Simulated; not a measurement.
**C₂H₄OSi: one molecule under many settings**

Aim: run C₂H₄OSi under a spread of inputs, and see what each costs and gives.

Computed with an electronic-structure code, Gaussian basis. Level: the settings change from run to run.

**1. The relaxed structure**

The structure was relaxed beforehand with PBE0-D4/def2-TZVP.

8 atoms, charge 0, spin multiplicity 1.

Atoms are counted from 1 here; the program's logs count them from 0.

Bond lengths: C1–C2 1.207 Å, C1–H5 1.066 Å, C2–Si3 1.828 Å, Si3–O4 1.641 Å, Si3–H6 1.485 Å, Si3–H7 1.478 Å, O4–H8 0.958 Å. Angles: C2–C1–H5 179.7°, C1–C2–Si3 179.2°, C2–Si3–O4 111.3°, C2–Si3–H6 107.0°, C2–Si3–H7 109.8°, O4–Si3–H6 112.0°, O4–Si3–H7 106.1°, H6–Si3–H7 110.7°, Si3–O4–H8 117.8°.

**2. BHLYP/STO-3G**

This run has density fitting with cc-pVTZ-jkfit, finite nuclei, a point charge of 1.00 e beside it, high accuracy.

File in.yaml:

```yaml
crystal:
  periodic: [false, false, false]
  atoms:
    - {symbol: C, position_ang: [-0.444653, 0.581800, -2.035270]}
    - {symbol: C, position_ang: [-0.112393, 0.402995, -0.889171]}
    - {symbol: Si, position_ang: [0.367198, 0.128667, 0.853578]}
    - {symbol: O, position_ang: [0.305919, -1.464254, 1.245184]}
    - {symbol: H, position_ang: [-0.733347, 0.741819, -3.049151]}
    - {symbol: H, position_ang: [-0.551107, 0.941708, 1.690453]}
    - {symbol: H, position_ang: [1.769296, 0.547215, 1.058494]}
    - {symbol: H, position_ang: [-0.508714, -1.937151, 1.070084]}
basis:
  gaussian: {orbitals: STO-3G, fitting: {mean_field: cc-pVTZ-jkfit}, nuclear_model: gaussian, point_charges: [{charge: 1.00, position_ang: [6.235, 0.321, 0.031]}]}
hamiltonian: {xc: {name: BHLYP}}
accuracy: high
```

Started as:

```bash
$ dft run in.yaml --threads 2 --pin off --events-out ev --progress --plain --max-ram 4352MiB
```

Output:

```text
Functional definition: BHLYP
  name "BHLYP"
  cite "Becke, J. Chem. Phys. 98, 1372 (1993) doi:10.1063/1.464304"
  cite "Becke, Phys. Rev. A 38, 3098 (1988) doi:10.1103/PhysRevA.38.3098"
  cite "Lee, Yang & Parr, Phys. Rev. B 37, 785 (1988) doi:10.1103/PhysRevB.37.785"
  parameter a = 0.5
  exchange = (1 - a)*b88_x + a*exact_x
  correlation = lyp_c
478 factors; integrals over basis functions are off by at most 8.5e-4 eV
mean field evaluation 1: about -11912.3134 eV, gradient 2.2e1 eV
mean field evaluation 2: about -11913.5191 eV, gradient 1.3e1 eV
mean field evaluation 4: about -11914.0246 eV, gradient 3.5e-1 eV
mean field evaluation 8: about -11914.0251 eV, gradient 3.6e-3 eV
mean field evaluation 16: about -11914.0251 eV, gradient 9.1e-8 eV
mean field -11914.02510742 eV, -437.8323470813 hartree, gradient 9.1e-8 eV, S^2 0.000000; 0 other end points of the search recorded, 0 dependent functions left out
reference -11914.02513040 eV, -437.8323479259 hartree; 19, 19 occupied and 9, 9 virtual orbitals, 478 factors
Total energy: -11914.02513040 eV, -437.8323479259 hartree
```

Wall time 1 s (2 threads of Arm Neoverse V1, shared host).

**3. r2SCAN50/x2c-TZVPPall**

This run has D3(BJ) with three-body dispersion.

in.yaml: that of step 2 with these lines changed.

```diff
@@ -12,4 +12,4 @@
 basis:
-  gaussian: {orbitals: STO-3G, fitting: {mean_field: cc-pVTZ-jkfit}, nuclear_model: gaussian, point_charges: [{charge: 1.00, position_ang: [6.235, 0.321, 0.031]}]}
-hamiltonian: {xc: {name: BHLYP}}
-accuracy: high
+  gaussian: {orbitals: x2c-TZVPPall}
+hamiltonian: {xc: {name: r2SCAN50}, dispersion: d3bjatm}
+output: {forces: true}
```

Launched as before.

Output (excerpt; [...] marks lines left out):

```text
Functional definition: r2SCAN50
  name "r2SCAN50"
  cite "Bursch, Neugebauer, Ehlert & Grimme, J. Chem. Phys. 156, 134105 (2022) doi:10.1063/5.0086040"
  cite "Furness, Kaplan, Ning, Perdew & Sun, J. Phys. Chem. Lett. 11, 8208 (2020) doi:10.1021/acs.jpclett.0c02405"
  cite "Furness, Kaplan, Ning, Perdew & Sun, J. Phys. Chem. Lett. 11, 9248 (2020) doi:10.1021/acs.jpclett.0c03077"
  parent r2scan
[...]
1176 factors; their error is unknown
[...]
mean field -12079.54699765 eV, -443.9151643527 hartree, gradient 3.5e-5 eV, S^2 0.000000; 0 other end points of the search recorded, 0 dependent functions left out
[...]
reference -12079.54700433 eV, -443.9151645979 hartree; 19, 19 occupied and 172, 172 virtual orbitals, 1176 factors
Total energy: -12079.59830911 eV, -443.9170500140 hartree
Relativity: scalar
Atom 0 at    -0.444653     0.581800    -2.035270 Å, force     0.272977    -0.139519     0.930255 eV/Å
Atom 1 at    -0.112393     0.402995    -0.889171 Å, force    -0.324371     0.141339    -1.091126 eV/Å
Atom 2 at     0.367198     0.128667     0.853578 Å, force     0.059092    -0.328464     0.190946 eV/Å
Atom 3 at     0.305919    -1.464254     1.245184 Å, force    -0.614636     0.271288    -0.295911 eV/Å
Atom 4 at    -0.733347     0.741819    -3.049151 Å, force     0.096444    -0.052376     0.338855 eV/Å
Atom 5 at    -0.551107     0.941708     1.690453 Å, force     0.165919    -0.167248    -0.155266 eV/Å
Atom 6 at     1.769296     0.547215     1.058494 Å, force    -0.262049    -0.067722    -0.047279 eV/Å
Atom 7 at    -0.508714    -1.937151     1.070084 Å, force     0.606624     0.342702     0.129525 eV/Å
Dipole moment:    -0.292105    -0.010375    -0.194048 e Å
```

Wall time 7 s (2 threads of Arm Neoverse V1, shared host); peak memory 0.44 GiB.

Largest force 1.147 eV/Å, dipole 1.69 D.

**4. rPW86-PBE/cc-pVTZ**

Options: D3(BJ) dispersion, high accuracy.

in.yaml: that of step 3 with these lines changed.

```diff
@@ -12,4 +12,5 @@
 basis:
-  gaussian: {orbitals: x2c-TZVPPall}
-hamiltonian: {xc: {name: r2SCAN50}, dispersion: d3bjatm}
+  gaussian: {orbitals: cc-pVTZ}
+hamiltonian: {xc: {name: rPW86-PBE}, dispersion: d3bj}
+accuracy: high
 output: {forces: true}
```

Same command.

Output (excerpt; [...] marks lines left out):

```text
Functional definition: rPW86-PBE
  name "rPW86-PBE"
  cite "Murray, Lee & Langreth, J. Chem. Theory Comput. 5, 2754 (2009) doi:10.1021/ct900365q"
  cite "Perdew, Burke & Ernzerhof, Phys. Rev. Lett. 77, 3865 (1996) doi:10.1103/PhysRevLett.77.3865"
  parent pbe
[...]
3012 factors; integrals over basis functions are off by at most 7.5e-9 eV
[...]
mean field -12081.82597480 eV, -443.9989152182 hartree, gradient 2.9e-8 eV, S^2 0.000000; 0 other end points of the search recorded, 0 dependent functions left out
[...]
reference -12081.82598819 eV, -443.9989157100 hartree; 19, 19 occupied and 161, 161 virtual orbitals, 3012 factors
Total energy: -12081.96964676 eV, -444.0041950652 hartree
Atom 0 at    -0.444653     0.581800    -2.035270 Å, force    -0.221215     0.116435    -0.761978 eV/Å
Atom 1 at    -0.112393     0.402995    -0.889171 Å, force     0.160770    -0.039715     0.489980 eV/Å
Atom 2 at     0.367198     0.128667     0.853578 Å, force     0.015857     0.724041    -0.062089 eV/Å
Atom 3 at     0.305919    -1.464254     1.245184 Å, force     0.361373    -0.694590     0.319699 eV/Å
Atom 4 at    -0.733347     0.741819    -3.049151 Å, force    -0.006948     0.000718    -0.021521 eV/Å
Atom 5 at    -0.551107     0.941708     1.690453 Å, force    -0.065482     0.097512     0.080277 eV/Å
Atom 6 at     1.769296     0.547215     1.058494 Å, force     0.115399     0.020382     0.028799 eV/Å
Atom 7 at    -0.508714    -1.937151     1.070084 Å, force    -0.359755    -0.224783    -0.073166 eV/Å
Dipole moment:    -0.267700    -0.042452    -0.171382 e Å
```

Run time: 20 s. Hardware: 2 threads of Arm Neoverse V1, shared host; peak memory 0.78 GiB.

Largest force 0.846 eV/Å, dipole 1.54 D.

**5. revPBE/def2-TZVPD**

Options: unrestricted orbitals, high accuracy.

in.yaml: that of step 4 with these lines changed.

```diff
@@ -12,5 +12,5 @@
 basis:
-  gaussian: {orbitals: cc-pVTZ}
-hamiltonian: {xc: {name: rPW86-PBE}, dispersion: d3bj}
+  gaussian: {orbitals: def2-TZVPD}
+magnetization: {spin_polarized: true, initial_magnetization: 0}
+hamiltonian: {xc: {name: revPBE}}
 accuracy: high
-output: {forces: true}
```

The command is unchanged.

Output:

```text
Functional definition: revPBE
  name "revPBE"
  cite "Zhang & Yang, Phys. Rev. Lett. 80, 890 (1998) doi:10.1103/PhysRevLett.80.890"
  cite "Perdew, Burke & Ernzerhof, Phys. Rev. Lett. 77, 3865 (1996) doi:10.1103/PhysRevLett.77.3865"
  parameter kappa = 1.245
  parameter beta = 0.06672455060314922
  exchange = pbe_x(kappa = kappa, mu = beta*pi^2/3)
  correlation = pbe_c(beta = beta)
3072 factors; integrals over basis functions are off by at most 3.7e-9 eV
mean field evaluation 1: about -12050.8383 eV, gradient 5.4e1 eV
mean field evaluation 2: about -12016.7998 eV, gradient 1.0e2 eV
mean field evaluation 4: about -12061.9132 eV, gradient 8.6e0 eV
mean field evaluation 8: about -12062.2658 eV, gradient 2.2e-1 eV
mean field evaluation 16: about -12062.2622 eV, gradient 1.3e-5 eV
mean field -12062.26223036 eV, -443.2799608708 hartree, gradient 6.4e-8 eV, S^2 0.000000; 0 other end points of the search recorded, 0 dependent functions left out
reference -12062.26223626 eV, -443.2799610874 hartree; 19, 19 occupied and 174, 174 virtual orbitals, 3072 factors
Total energy: -12062.26223626 eV, -443.2799610874 hartree
```

Run time: 17 s. Hardware: 2 threads of Arm Neoverse V1, shared host; peak memory 0.89 GiB.

⟨S²⟩ 0.000.

**6. B97/pcseg-2**

in.yaml: that of step 5 with these lines changed.

```diff
@@ -12,5 +12,4 @@
 basis:
-  gaussian: {orbitals: def2-TZVPD}
-magnetization: {spin_polarized: true, initial_magnetization: 0}
-hamiltonian: {xc: {name: revPBE}}
-accuracy: high
+  gaussian: {orbitals: pcseg-2}
+hamiltonian: {xc: {name: B97}}
+output: {forces: true}
```

Same command.

Output (excerpt; [...] marks lines left out):

```text
Functional definition: B97
  name "B97"
  cite "Becke, J. Chem. Phys. 107, 8554 (1997) doi:10.1063/1.475007"
[...]
      + integral(e_c_pw_opposite_spin*poly(b97_u_opposite, cos0, cos1, cos2))
965 factors; their error is unknown
[...]
mean field -12062.85506183 eV, -443.3017470253 hartree, gradient 1.2e-5 eV, S^2 0.000000; 0 other end points of the search recorded, 0 dependent functions left out
[...]
reference -12062.85509173 eV, -443.3017481242 hartree; 19, 19 occupied and 161, 161 virtual orbitals, 965 factors
Total energy: -12062.85509173 eV, -443.3017481242 hartree
Atom 0 at    -0.444653     0.581800    -2.035270 Å, force    -0.094787     0.056036    -0.340865 eV/Å
Atom 1 at    -0.112393     0.402995    -0.889171 Å, force     0.049679    -0.015503     0.181488 eV/Å
Atom 2 at     0.367198     0.128667     0.853578 Å, force     0.071857     0.193716     0.076199 eV/Å
Atom 3 at     0.305919    -1.464254     1.245184 Å, force    -0.046094    -0.196370     0.051045 eV/Å
Atom 4 at    -0.733347     0.741819    -3.049151 Å, force     0.008912    -0.005698     0.031869 eV/Å
Atom 5 at    -0.551107     0.941708     1.690453 Å, force     0.021304    -0.014866    -0.012868 eV/Å
Atom 6 at     1.769296     0.547215     1.058494 Å, force    -0.033573    -0.001372    -0.000670 eV/Å
Atom 7 at    -0.508714    -1.937151     1.070084 Å, force     0.022701    -0.015942     0.013802 eV/Å
Dipole moment:    -0.289289    -0.009305    -0.191512 e Å
```

It took 6.5 s on 2 threads of Arm Neoverse V1, shared host; peak memory 0.37 GiB.

Largest force 0.358 eV/Å, dipole 1.67 D.

**7. rPW86-PBE/cc-pVTZ**

Set apart from the defaults: charge +1, multiplicity 2, rVV10 dispersion, the search for lower states set to full.

in.yaml: that of step 6 with these lines changed.

```diff
@@ -12,4 +12,6 @@
 basis:
-  gaussian: {orbitals: pcseg-2}
-hamiltonian: {xc: {name: B97}}
-output: {forces: true}
+  gaussian: {orbitals: cc-pVTZ}
+total_charge: 1
+magnetization: {spin_polarized: true, initial_magnetization: 1}
+hamiltonian: {xc: {name: rPW86-PBE}, dispersion: rvv10}
+scf: {lower_state_search: full}
```

Launched as before.

Output (excerpt; [...] marks lines left out):

```text
Functional definition: rPW86-PBE+rVV10
  name "rPW86-PBE+rVV10"
  cite "Murray, Lee & Langreth, J. Chem. Theory Comput. 5, 2754 (2009) doi:10.1021/ct900365q"
  cite "Perdew, Burke & Ernzerhof, Phys. Rev. Lett. 77, 3865 (1996) doi:10.1103/PhysRevLett.77.3865"
  cite "Vydrov & Van Voorhis, J. Chem. Phys. 133, 244103 (2010) doi:10.1063/1.3521275"
  cite "Sabatini, Gorni & de Gironcoli, Phys. Rev. B 87, 041108(R) (2013) doi:10.1103/PhysRevB.87.041108"
  parent "pbe"
[...]
1010 factors; their error is unknown
[...]
mean field -12067.81243885 eV, -443.4839272707 hartree, gradient 4.8e-6 eV, S^2 0.753195; 5 other end points of the search recorded, 0 dependent functions left out
reference -12067.81253928 eV, -443.4839309615 hartree; 19, 18 occupied and 161, 162 virtual orbitals, 1010 factors
Total energy: -12067.81253928 eV, -443.4839309615 hartree
```

It took 22 s on 2 threads of Arm Neoverse V1, shared host; peak memory 0.39 GiB.

⟨S²⟩ 0.753.

**8. r2SCAN50/def2-TZVPD**

This run has multiplicity 3, restricted open-shell orbitals, atoms shaken by 0.15 Å, D4 dispersion.

File in.yaml:

```yaml
crystal:
  periodic: [false, false, false]
  atoms:
    - {symbol: C, position_ang: [-0.503843, 0.622379, -2.144917]}
    - {symbol: C, position_ang: [0.011376, 0.221985, -0.790553]}
    - {symbol: Si, position_ang: [0.586096, 0.278625, 0.752994]}
    - {symbol: O, position_ang: [0.218501, -1.449554, 1.392648]}
    - {symbol: H, position_ang: [-0.752754, 0.868264, -2.956885]}
    - {symbol: H, position_ang: [-0.680346, 0.932661, 1.540768]}
    - {symbol: H, position_ang: [1.545586, 0.688874, 1.292593]}
    - {symbol: H, position_ang: [-0.575104, -1.653028, 0.881971]}
basis:
  gaussian: {orbitals: def2-TZVPD}
magnetization: {spin_polarized: false, initial_magnetization: 2}
hamiltonian: {xc: {name: r2SCAN50}, dispersion: d4}
output: {forces: true}
```

Same command.

Output (excerpt; [...] marks lines left out):

```text
Functional definition: r2SCAN50
  name "r2SCAN50"
  cite "Bursch, Neugebauer, Ehlert & Grimme, J. Chem. Phys. 156, 134105 (2022) doi:10.1063/5.0086040"
  cite "Furness, Kaplan, Ning, Perdew & Sun, J. Phys. Chem. Lett. 11, 8208 (2020) doi:10.1021/acs.jpclett.0c02405"
  cite "Furness, Kaplan, Ning, Perdew & Sun, J. Phys. Chem. Lett. 11, 9248 (2020) doi:10.1021/acs.jpclett.0c03077"
  parent r2scan
[...]
1182 factors; their error is unknown
[...]
mean field -12051.78143057 eV, -442.8947985824 hartree, gradient 6.9e-8 eV, S^2 2.000000; 2 other end points of the search recorded, 0 dependent functions left out
[...]
reference -12051.78144261 eV, -442.8947990250 hartree; 20, 18 occupied and 173, 175 virtual orbitals, 1182 factors
Total energy: -12051.82578009 eV, -442.8964283973 hartree
Atom 0 at    -0.503843     0.622379    -2.144917 Å, force     5.820045    -5.754508    18.500175 eV/Å
Atom 1 at     0.011376     0.221985    -0.790553 Å, force    -3.692825     2.443980   -11.716657 eV/Å
Atom 2 at     0.586096     0.278625     0.752994 Å, force   -11.566340    -6.909919     2.694749 eV/Å
Atom 3 at     0.218501    -1.449554     1.392648 Å, force     0.783735     3.221679    -1.923812 eV/Å
Atom 4 at    -0.752754     0.868264    -2.956885 Å, force    -3.164775     3.564372   -11.497107 eV/Å
Atom 5 at    -0.680346     0.932661     1.540768 Å, force     1.540052    -0.159972    -1.051156 eV/Å
Atom 6 at     1.545586     0.688874     1.292593 Å, force     9.689068     3.720473     4.428628 eV/Å
Atom 7 at    -0.575104    -1.653028     0.881971 Å, force     0.591041    -0.126104     0.565181 eV/Å
Dipole moment:     0.009403     0.433062    -0.647552 e Å
```

Wall time 2.1 min (2 threads of Arm Neoverse V1, shared host); peak memory 0.74 GiB.

Largest force 20.230 eV/Å, dipole 3.74 D.

**9. LC-wPBE/def2-TZVP**

Set apart from the defaults: relativity set to none, high accuracy.

File in.yaml:

```yaml
crystal:
  periodic: [false, false, false]
  atoms:
    - {symbol: C, position_ang: [-0.444653, 0.581800, -2.035270]}
    - {symbol: C, position_ang: [-0.112393, 0.402995, -0.889171]}
    - {symbol: Si, position_ang: [0.367198, 0.128667, 0.853578]}
    - {symbol: O, position_ang: [0.305919, -1.464254, 1.245184]}
    - {symbol: H, position_ang: [-0.733347, 0.741819, -3.049151]}
    - {symbol: H, position_ang: [-0.551107, 0.941708, 1.690453]}
    - {symbol: H, position_ang: [1.769296, 0.547215, 1.058494]}
    - {symbol: H, position_ang: [-0.508714, -1.937151, 1.070084]}
basis:
  gaussian: {orbitals: def2-TZVP}
hamiltonian: {xc: {name: LC-wPBE}, pseudopotentials: {relativity: none}}
accuracy: high
output: {forces: true}
```

Same command.

Output (excerpt; [...] marks lines left out):

```text
Functional definition: LC-wPBE
  name "LC-wPBE"
  cite "Vydrov & Scuseria, J. Chem. Phys. 125, 234109 (2006) doi:10.1063/1.2409292"
  cite "Heyd & Scuseria, J. Chem. Phys. 120, 7274 (2004) doi:10.1063/1.1668634"
  cite "Ernzerhof & Perdew, J. Chem. Phys. 109, 3313 (1998) doi:10.1063/1.476928"
  cite "Perdew, Burke & Ernzerhof, Phys. Rev. Lett. 77, 3865 (1996) doi:10.1103/PhysRevLett.77.3865"
  parent pbe
[...]
2640 factors; integrals over basis functions are off by at most 5.8e-9 eV
594 factors; integrals over basis functions are off by at most 5.6e-9 eV
[...]
mean field -12059.76713996 eV, -443.1882679896 hartree, gradient 5.2e-8 eV, S^2 0.000000; 0 other end points of the search recorded, 0 dependent functions left out
[...]
reference -12059.76713996 eV, -443.1882679896 hartree; 19, 19 occupied and 135, 135 virtual orbitals, 2640 factors
Total energy: -12059.76713996 eV, -443.1882679896 hartree
Atom 0 at    -0.444653     0.581800    -2.035270 Å, force     0.243140    -0.127428     0.828991 eV/Å
Atom 1 at    -0.112393     0.402995    -0.889171 Å, force    -0.252682     0.115766    -0.847577 eV/Å
Atom 2 at     0.367198     0.128667     0.853578 Å, force     0.105353     0.048322     0.150479 eV/Å
Atom 3 at     0.305919    -1.464254     1.245184 Å, force    -0.056093     0.063544    -0.035396 eV/Å
Atom 4 at    -0.733347     0.741819    -3.049151 Å, force    -0.014210     0.008445    -0.048030 eV/Å
Atom 5 at    -0.551107     0.941708     1.690453 Å, force     0.045997    -0.056381    -0.044954 eV/Å
Atom 6 at     1.769296     0.547215     1.058494 Å, force    -0.078694    -0.009304    -0.016452 eV/Å
Atom 7 at    -0.508714    -1.937151     1.070084 Å, force     0.007188    -0.042965     0.012939 eV/Å
Dipole moment:    -0.297866    -0.017313    -0.189900 e Å
```

Run time: 13 s. Hardware: 2 threads of Arm Neoverse V1, shared host; peak memory 0.59 GiB.

Largest force 0.892 eV/Å, dipole 1.70 D.

**10. PBE/def2-SVP**

Set apart from the defaults: atoms shaken by 0.03 Å, a point charge of -1.00 e beside it, D3(BJ) dispersion.

File in.yaml:

```yaml
crystal:
  periodic: [false, false, false]
  atoms:
    - {symbol: C, position_ang: [-0.457770, 0.571718, -2.028616]}
    - {symbol: C, position_ang: [-0.127494, 0.366337, -0.899054]}
    - {symbol: Si, position_ang: [0.355837, 0.106968, 0.864384]}
    - {symbol: O, position_ang: [0.281010, -1.425114, 1.200074]}
    - {symbol: H, position_ang: [-0.727774, 0.775712, -3.073083]}
    - {symbol: H, position_ang: [-0.604364, 0.936569, 1.691105]}
    - {symbol: H, position_ang: [1.819313, 0.613854, 1.061685]}
    - {symbol: H, position_ang: [-0.495804, -1.934047, 1.054331]}
basis:
  gaussian: {orbitals: def2-SVP, point_charges: [{charge: -1.00, position_ang: [5.393, -0.171, -0.429]}]}
hamiltonian: {xc: {name: PBE}, dispersion: d3bj}
output: {forces: true}
```

Same command.

Output (excerpt; [...] marks lines left out):

```text
Functional definition: PBE
  name "PBE"
  cite "Perdew, Burke & Ernzerhof, Phys. Rev. Lett. 77, 3865 (1996) doi:10.1103/PhysRevLett.77.3865"
  parent pbe
[...]
887 factors; their error is unknown
[...]
mean field -12047.66448956 eV, -442.7435037909 hartree, gradient 5.1e-5 eV, S^2 0.000000; 0 other end points of the search recorded, 0 dependent functions left out
[...]
reference -12047.66452180 eV, -442.7435049758 hartree; 19, 19 occupied and 61, 61 virtual orbitals, 887 factors
Total energy: -12047.80682222 eV, -442.7487344199 hartree
Atom 0 at    -0.457770     0.571718    -2.028616 Å, force    -1.173190     0.766805    -4.154436 eV/Å
Atom 1 at    -0.127494     0.366337    -0.899054 Å, force     0.847022    -0.416068     3.433867 eV/Å
Atom 2 at     0.355837     0.106968     0.864384 Å, force     1.384918     4.041448    -0.865295 eV/Å
Atom 3 at     0.281010    -1.425114     1.200074 Å, force     1.106898    -2.997812     1.353010 eV/Å
Atom 4 at    -0.727774     0.775712    -3.073083 Å, force     0.157426    -0.152185     0.580682 eV/Å
Atom 5 at    -0.604364     0.936569     1.691105 Å, force    -0.016270    -0.010118     0.003298 eV/Å
Atom 6 at     1.819313     0.613854     1.061685 Å, force    -1.023491    -0.393338    -0.063635 eV/Å
Atom 7 at    -0.495804    -1.934047     1.054331 Å, force    -1.279150    -0.846998    -0.297792 eV/Å
Dipole moment:    -0.074893    -0.147624    -0.090467 e Å
```

Run time: 1 s. Hardware: 2 threads of Arm Neoverse V1, shared host.

Largest force 4.384 eV/Å, dipole 0.91 D.

**11. All runs side by side**

```
                level  charge  multiplicity               geometry  functions  energy (eV)     time
         BHLYP/STO-3G       0             1  relaxed, point charge         28   -11914.025      1 s
r2SCAN50/x2c-TZVPPall       0             1                relaxed        191   -12079.598      7 s
    rPW86-PBE/cc-pVTZ       0             1                relaxed        180   -12081.970     20 s
    revPBE/def2-TZVPD       0             1                relaxed        193   -12062.262     17 s
          B97/pcseg-2       0             1                relaxed        180   -12062.855    6.5 s
    rPW86-PBE/cc-pVTZ       1             2                relaxed        180   -12067.813     22 s
  r2SCAN50/def2-TZVPD       0             3                 shaken        193   -12051.826  2.1 min
    LC-wPBE/def2-TZVP       0             1                relaxed        154   -12059.767     13 s
         PBE/def2-SVP       0             1   shaken, point charge         80   -12047.807      1 s
```

**12. Results**

```
                                         quantity                         value
                                             runs                             9
                                         quickest             BHLYP/STO-3G, 1 s
                                          slowest  r2SCAN50/def2-TZVPD, 2.1 min
spread of total energies, same state and geometry                       22.2 eV
                  dipole, same state and geometry                1.54 to 1.70 D
```

Run time spans a factor of 124, from BHLYP/STO-3G to r2SCAN50/def2-TZVPD. The totals spread over 22 eV; they can't be compared across methods or bases. At the PBE0-D4/def2-TZVP geometry and in the same state, other levels leave forces up to 1.15 eV/Å (r2SCAN50/x2c-TZVPPall), against 4.4 eV/Å where the atoms were moved. The dipole changes by 10 % between the lowest and highest value.
